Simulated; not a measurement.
# AsH2 (doublet): inputs that go wrong at distance As1–H3 = 1.394 Å

2 inputs are run for AsH2 (doublet) as typed; the log has to tell whether the result can be used and what must change.

Method: the settings change from run to run; program: unnamed code, Gaussian basis.

17 further runs of the same task are left out: 13 that didn't finish, 4 set aside as unsound or not needed. Runs told in other sessions of the task aren't counted.

**1. What is computed**

The geometry derives from a PBE0/def2-TZVP stationary point (not a proven minimum). One bond is set to the value named and the two fragments are kept rigid. No spin-orbit coupling is included. The filled d shell of As may be among the frozen orbitals whatever the setting's name suggests.

3 atoms, charge 0, spin multiplicity 2.

Atoms are counted from 1 here; the program's logs count them from 0.

Bond lengths: As1–H2 1.526 Å, As1–H3 1.394 Å. Angles: H2–As1–H3 90.7°.

Geometry (Å):

```xyz
3

As    0.00000   -0.02689    0.00123
H     0.00000    1.04572   -1.08466
H     0.00000    0.95272    0.99300
```

**2. Attempt 1**

in.yaml

```yaml
crystal:
  periodic: [false, false, false]
  atoms:
    - {symbol: As, position_ang: [0.000000, -0.026886, 0.001233]}
    - {symbol: H, position_ang: [0.000000, 1.045719, -1.084662]}
    - {symbol: H, position_ang: [0.000000, 0.952724, 0.992999]}
basis:
  gaussian: {orbitals: cc-pVDZ}
magnetization: {spin_polarized: false, initial_magnetization: 2}
correlation: {method: fic_mrcisd_q, electrons: outside_noble_gas, active_space: {window: {electrons: 1, orbitals: 7}}}
scf: {lower_state_search: full}
```

Launch:

```console
$ dft run in.yaml --threads 1 --pin off --events-out ev --progress --plain --max-ram 2393MiB
```

Standard output:

```text
Error: a molecule whose nuclei and cores have a total charge of 35 cannot have a net charge of 0 together with 2 unpaired electrons
```

It took 0.03 s on 1 thread of Arm Neoverse V2, shared host.

What is wrong: The run was refused. The number of unpaired electrons doesn't fit the electron count. To mend it, make charge and initial_magnetization agree.

**3. Attempt 2**

in.yaml

```yaml
crystal:
  periodic: [false, false, false]
  atoms:
    - {symbol: As, position_ang: [0.000000, -0.026886, 0.001233]}
    - {symbol: H, position_ang: [0.000000, 1.045719, -1.084662]}
    - {symbol: H, position_ang: [0.000000, 0.952724, 0.992999]}
basis:
  gaussian: {orbitals: cc-pVDZ}
magnetization: {spin_polarized: false, initial_magnetization: 1}
correlation: {method: sc_nevpt2, electrons: outside_noble_gas, active_space: {window: {electrons: 3, orbitals: 3}, states: [{multiplicity: 2, irrep: T2g, weights: [1]}]}}
```

The command is unchanged.

Standard output:

```text
Functional definition: HF
  name "HF"
  cite "Fock, Z. Phys. 61, 126 (1930) doi:10.1007/BF01340294"
  parent pbe
  exchange = exact_x
  correlation = 0
the irreps are read with x along [0.000, 1.000, 0.000], y along [0.000, 0.000, 1.000] and z along [1.000, 0.000, 0.000] of the geometry given
716 factors; integrals over basis functions are off by at most 1.7e-7 eV
mean field evaluation 1: about -60825.3108 eV, gradient 7.1e0 eV
mean field evaluation 2: about -60825.3218 eV, gradient 7.2e0 eV
mean field evaluation 4: about -60825.6126 eV, gradient 4.1e-1 eV
mean field evaluation 8: about -60825.6136 eV, gradient 4.4e-5 eV
mean field -60825.61357616 eV, -2235.3000698424 hartree, gradient 1.8e-6 eV, S^2 0.750000; 0 other end points of the search recorded, 0 dependent functions left out
reference -60825.61357616 eV, -2235.3000698424 hartree; 18, 17 occupied and 19, 20 virtual orbitals, 716 factors
Error: the irrep T2g is not accepted for these orbitals, which take A', A'', or 1 to 2
```

Wall time 0.48 s (1 thread of Arm Neoverse V2, shared host).

What is wrong: The run stopped with an error. The symmetry label isn't among those of the (sub)group in which the program labels its orbitals. Cure: name an irrep that the log lists.

**4. How the runs ended**

```
attempt                  level                ended                                                                                            cause    time
      1  MRCISD+Q(1,7)/cc-pVDZ              refused                                  the number of unpaired electrons doesn't fit the electron count  0.03 s
      2    NEVPT2(3,3)/cc-pVDZ  stopped by an error  the symmetry label isn't among those of the (sub)group in which the program labels its orbitals  0.48 s
```

1 refused, 1 stopped by an error.
